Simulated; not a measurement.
**C₃HF₅: reading failed and doubtful runs**

3 inputs were typed for C₃HF₅. Each is run as it stands; the log then has to tell whether the result can be used.

Method: the settings change from run to run; program: unnamed code, Gaussian basis.

**1. The relaxed structure**

The geometry comes from an earlier relaxation with PBE0-D4 in a triple-zeta def2 set; it is a stationary point, not always the lowest conformer.

SMILES `FC(F)=CC(F)(F)F`, 9 atoms, charge 0, spin multiplicity 1.

Atoms are counted from 1 here; the program's logs count them from 0.

Bond lengths: F1–C2 1.301 Å, C2–F3 1.308 Å, C2–C4 1.320 Å, C4–C5 1.485 Å, C4–H9 1.080 Å, C5–F6 1.342 Å, C5–F7 1.332 Å, C5–F8 1.342 Å. Angles: F1–C2–F3 110.2°, F1–C2–C4 127.1°, F3–C2–C4 122.7°, C2–C4–C5 125.8°, C2–C4–H9 117.9°, C5–C4–H9 116.4°, C4–C5–F6 110.7°, C4–C5–F7 113.7°, C4–C5–F8 110.6°, F6–C5–F7 107.5°, F6–C5–F8 106.5°, F7–C5–F8 107.5°.

**2. Input 1**

in.yaml

```yaml
crystal:
  periodic: [false, false, false]
  atoms:
    - {symbol: F, position_ang: [0.334175, -2.056543, -0.318700]}
    - {symbol: C, position_ang: [0.600981, -1.120051, 0.543625]}
    - {symbol: F, position_ang: [1.296181, -1.607262, 1.538394]}
    - {symbol: C, position_ang: [0.247084, 0.150059, 0.474492]}
    - {symbol: C, position_ang: [-0.539633, 0.773612, -0.619695]}
    - {symbol: F, position_ang: [-1.675658, 1.306055, -0.143267]}
    - {symbol: F, position_ang: [-0.871741, -0.075778, -1.590608]}
    - {symbol: F, position_ang: [0.147005, 1.780556, -1.181256]}
    - {symbol: H, position_ang: [0.550106, 0.803050, 1.279915]}
basis:
  gaussian: {orbitals: STO-3G, final_grid: {core_spheres: 1, valence_spheres: 1, degree: 5}}
hamiltonian: {xc: {name: wB97M-V}}
accuracy: high
output: {forces: true}
```

The run is started by

```bash
> dft run in.yaml --threads 4 --pin off --events-out ev --progress --plain --max-ram 11315MiB
```

Log, shortened:

```text
Functional definition: wB97M-V
  name "wB97M-V"
  cite "Mardirossian & Head-Gordon, J. Chem. Phys. 144, 214110 (2016) doi:10.1063/1.4952647"
  cite "Becke, J. Chem. Phys. 107, 8554 (1997) doi:10.1063/1.475007"
  cite "Vydrov & Van Voorhis, J. Chem. Phys. 133, 244103 (2010) doi:10.1063/1.3521275"
  # Of w^i u^j: cxij and so on, Table III.
[...]
  gx(w, u) = 1 - cx + cx01*u + cx10*w
  gss(w, u) = css00 + css04*u^4 + css10*w + css20*w^2 + css43*w^4*u^3
  gos(w, u) = cos00 + cos10*w + (cos20 + cos21*u)*w^2 + (cos60 + cos61*u)*w^6
[...]
      + integral(e_c_pw_mod_opposite_spin*gos(b97_w_opposite, b97_u_opposite)) + vv10(b, c)
891 factors; integrals over basis functions are off by at most 4.0e-8 eV
251 factors; integrals over basis functions are off by at most 1.3e-9 eV
[...]
mean field -16456.83004155 eV, -604.7773491869 hartree, gradient 7.8e-8 eV, S^2 0.000000; 0 other end points of the search recorded, 0 dependent functions left out
[...]
reference -16456.83004568 eV, -604.7773493385 hartree; 32, 32 occupied and 9, 9 virtual orbitals, 891 factors
Total energy: -16456.83004568 eV, -604.7773493385 hartree
Atom 0 at     0.334175    -2.056543    -0.318700 Å, force     0.524819     3.858655     2.543198 eV/Å
Atom 1 at     0.600981    -1.120051     0.543625 Å, force    -3.704052     4.556869    -4.454553 eV/Å
Atom 2 at     1.296181    -1.607262     1.538394 Å, force     0.058577     0.929920     0.494604 eV/Å
Atom 3 at     0.247084     0.150059     0.474492 Å, force    -0.445820    -6.191724    -3.434665 eV/Å
Atom 4 at    -0.539633     0.773612    -0.619695 Å, force     2.541029    -4.110542     1.890141 eV/Å
Atom 5 at    -1.675658     1.306055    -0.143267 Å, force     1.010690    -0.385806    -0.764475 eV/Å
Atom 6 at    -0.871741    -0.075778    -1.590608 Å, force     1.205899     2.593510     3.405432 eV/Å
Atom 7 at     0.147005     1.780556    -1.181256 Å, force    -1.090498    -1.143780     0.531671 eV/Å
Atom 8 at     0.550106     0.803050     1.279915 Å, force    -0.100643    -0.107103    -0.211353 eV/Å
Dipole moment:     0.151365    -0.052390     0.240907 e Å
```

It took 48 s on 4 threads of Arm Neoverse V1, shared host.

**Diagnosis.** It ended without an error, which proves nothing about the input. The integration grid is far too coarse. The minimal basis stays a large error of its own. Its energy carries the error of the grid. To mend it, drop final_grid and take the default grid.

**3. Input 2**

in.yaml

```yaml
crystal:
  periodic: [false, false, false]
  atoms:
    - {symbol: F, position_ang: [0.334175, -2.056543, -0.318700]}
    - {symbol: C, position_ang: [0.600981, -1.120051, 0.543625]}
    - {symbol: F, position_ang: [1.296181, -1.607262, 1.538394]}
    - {symbol: C, position_ang: [0.247084, 0.150059, 0.474492]}
    - {symbol: C, position_ang: [-0.539633, 0.773612, -0.619695]}
    - {symbol: F, position_ang: [-1.675658, 1.306055, -0.143267]}
    - {symbol: F, position_ang: [-0.871741, -0.075778, -1.590608]}
    - {symbol: F, position_ang: [0.147005, 1.780556, -1.181256]}
    - {symbol: H, position_ang: [0.550106, 0.803050, 1.279915]}
basis:
  gaussian: {orbitals: def2-mTZVP}
magnetization: {spin_polarized: true, initial_magnetization: 1}
hamiltonian: {xc: {name: SVWN5}}
accuracy: high
output: {forces: true}
```

Launched as before.

Log:

```text
Error: a molecule whose nuclei and cores have a total charge of 64 cannot have a net charge of 0 together with 1 unpaired electrons
```

Run time: 0.05 s. Hardware: 4 threads of Arm Neoverse V1, shared host.

What is wrong: The program refused the input. The number of unpaired electrons doesn't fit the electron count. Cure: make charge and initial_magnetization agree: an even electron count takes an even number of unpaired electrons.

**4. Input 3**

in.yaml

```yaml
crystal:
  periodic: [false, false, false]
  atoms:
    - {symbol: F, position_ang: [0.334175, -2.056543, -0.318700]}
    - {symbol: C, position_ang: [0.600981, -1.120051, 0.543625]}
    - {symbol: F, position_ang: [1.296181, -1.607262, 1.538394]}
    - {symbol: C, position_ang: [0.247084, 0.150059, 0.474492]}
    - {symbol: C, position_ang: [-0.539633, 0.773612, -0.619695]}
    - {symbol: F, position_ang: [-1.675658, 1.306055, -0.143267]}
    - {symbol: F, position_ang: [-0.871741, -0.075778, -1.590608]}
    - {symbol: F, position_ang: [0.147005, 1.780556, -1.181256]}
    - {symbol: H, position_ang: [0.550106, 0.803050, 1.279915]}
basis:
  gaussian: {orbitals: cc-pVTZ}
hamiltonian: {xc: {name: PBE0}, dispersion: rvv10}
```

Launched as before.

Log:

```text
Error: inconsistent input (hamiltonian.dispersion, hamiltonian.xc): `dispersion: rvv10` has no transferable b for PBE exchange — Sabatini et al. (2013) fitted b=6.3 to rPW86, and the PBE refits of Peng & Perdew (2017) are task-dependent (b=6.6 S22 / b=10.0 layered). Use `xc: {exchange: rpw86, correlation: pbe}` for the original rVV10 or `xc: r2scan` for the r²SCAN+rVV10 pairing
```

Wall time 0.05 s (4 threads of Arm Neoverse V1, shared host).

What is wrong: Refused before any calculation. The dispersion term doesn't go with the functional. To mend it, leave the dispersion key out, or pick one that has parameters for this functional.

**5. How the tries ended**

```csv
input,level,ended,cause,time
1,wB97M-V/STO-3G,converged,the integration grid is far too coarse,48 s
2,SVWN5/def2-mTZVP,refused,the number of unpaired electrons doesn't fit the electron count,0.05 s
3,PBE0/cc-pVTZ,refused,the dispersion term doesn't go with the functional,0.05 s
```

**Reading.** 1 converged, 2 refused. A refusal costs next to no computing time. The dangerous case is the input that converges on a wrong geometry, charge, spin, basis or grid: often only a look at the input shows it.
